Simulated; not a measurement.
# AlCu3: normal modes

The task, for AlCu3: relax the cell and get the zone-centre phonons.

Program: an electronic-structure code. Level of theory: DFT PBEsol, scalar-relativistic, plane waves, PAW. These are calculated values, not measurements.

## (1) The structure to begin with

It takes space group Pmmn (No. 59, orthorhombic). Conventional cell: a = 4.173 Å, b = 5.107 Å, c = 4.512 Å, α = 90.00°, β = 90.00°, γ = 90.00°. Al (site symmetry mm2) has 12 Cu at 2.55 to 2.60 Å as nearest neighbours. Cu (site symmetry mm2) has 4 Al at 2.55 Å and 8 Cu at 2.58 to 2.60 Å as nearest neighbours. Cu (site symmetry m) is surrounded by 8 Cu at 2.54 to 2.60 Å and 4 Al at 2.57 to 2.60 Å.

Coordinates:

```cif
data_structure
_symmetry_space_group_name_H-M 'P 1'
_symmetry_Int_Tables_number 1
_cell_length_a 4.1725
_cell_length_b 5.1070
_cell_length_c 4.5117
_cell_angle_alpha 90.000
_cell_angle_beta 90.000
_cell_angle_gamma 90.000
_cell_volume 96.14
loop_
_atom_site_label
_atom_site_type_symbol
_atom_site_fract_x
_atom_site_fract_y
_atom_site_fract_z
_atom_site_occupancy
Al1 Al 0.00000 0.00000 0.66111 1
Al2 Al 0.50000 0.50000 0.33889 1
Cu1 Cu 0.00000 0.50000 0.66267 1
Cu2 Cu 0.50000 0.00000 0.33733 1
Cu3 Cu 0.00000 0.25094 0.16006 1
Cu4 Cu 0.00000 0.74906 0.16006 1
Cu5 Cu 0.50000 0.24906 0.83994 1
Cu6 Cu 0.50000 0.75094 0.83994 1
```

Source of the structure: the Materials Project (structure only).

## (2) Probe: one point at the start

Input file input.yaml:

```yaml
crystal:
  lattice:
    - [4.1725144, 0.0, 0.0]
    - [0.0, 5.10701746, 0.0]
    - [0.0, 0.0, 4.51171531]
  atoms:
    - { symbol: Al, position: [0.0, 0.0, 0.66111] }
    - { symbol: Al, position: [0.5, 0.5, 0.33889] }
    - { symbol: Cu, position: [0.0, 0.5, 0.66267495] }
    - { symbol: Cu, position: [0.5, 0.0, 0.33732505] }
    - { symbol: Cu, position: [0.0, 0.25094031, 0.16006468] }
    - { symbol: Cu, position: [0.0, 0.74905969, 0.16006468] }
    - { symbol: Cu, position: [0.5, 0.24905969, 0.83993532] }
    - { symbol: Cu, position: [0.5, 0.75094031, 0.83993532] }
basis:
  ecutwfc: 420
kpoints:
  mp_grid: { grid: [4, 4, 4] }
hamiltonian:
  xc: pbesol
scf:
  occupations: { method: gaussian, width: 0.1 }
output:
  forces: true
  stress: true
  eigenvalues: true
```

Command:

```sh
dft run input.yaml --threads 2 --pin off --max-ram 5120MiB --backend cpu --events-out ev --progress --plain --runs-dir out
```

Output, cut to the lines that bear on the results:

```text
[...]
SCF converged after 8 iterations
Free energy (F): -40583.412458 eV
[...]
E sigma→0 (E₀):  -40583.410326 eV
Entropy (-TS):   -0.004263 eV (-0.533 meV/atom)
Fermi energy:    15.332594 eV
[...]
--- Forces (eV/Å), atoms counted from 1 ---
  atom   1  Al     0.00000000     0.00000000    -0.00167350
  atom   2  Al    -0.00000000     0.00000000     0.00167350
  atom   3  Cu     0.00000000     0.00000000     0.01910889
  atom   4  Cu    -0.00000000     0.00000000    -0.01910889
  atom   5  Cu     0.00000000     0.00724519    -0.00459376
  atom   6  Cu     0.00000000    -0.00724519    -0.00459376
  atom   7  Cu     0.00000000    -0.00724519     0.00459376
  atom   8  Cu     0.00000000     0.00724519     0.00459376
[...]
--- Stress (GPa, compression-positive) ---
        0.333565      -0.000000       0.000000
       -0.000000      -2.157542       0.000000
        0.000000       0.000000      -0.378322
  P = ⅓ Tr σ = -0.7341 GPa (-7.341 kbar)
--- Band table (eV; the first three rows and the last of 27) ---
[...]
```

Run time: 4.5 s. Hardware: 2 threads of Intel Xeon Platinum 8375C at 2.90GHz (Ice Lake), shared host; peak memory 0.53 GiB.

Read-out: pressure -0.7 GPa, largest force 0.02 eV/Å, gap on this mesh none (metal). The gap decides the next run's mesh: 8×8×8 points.

[end of part 1 of 4]
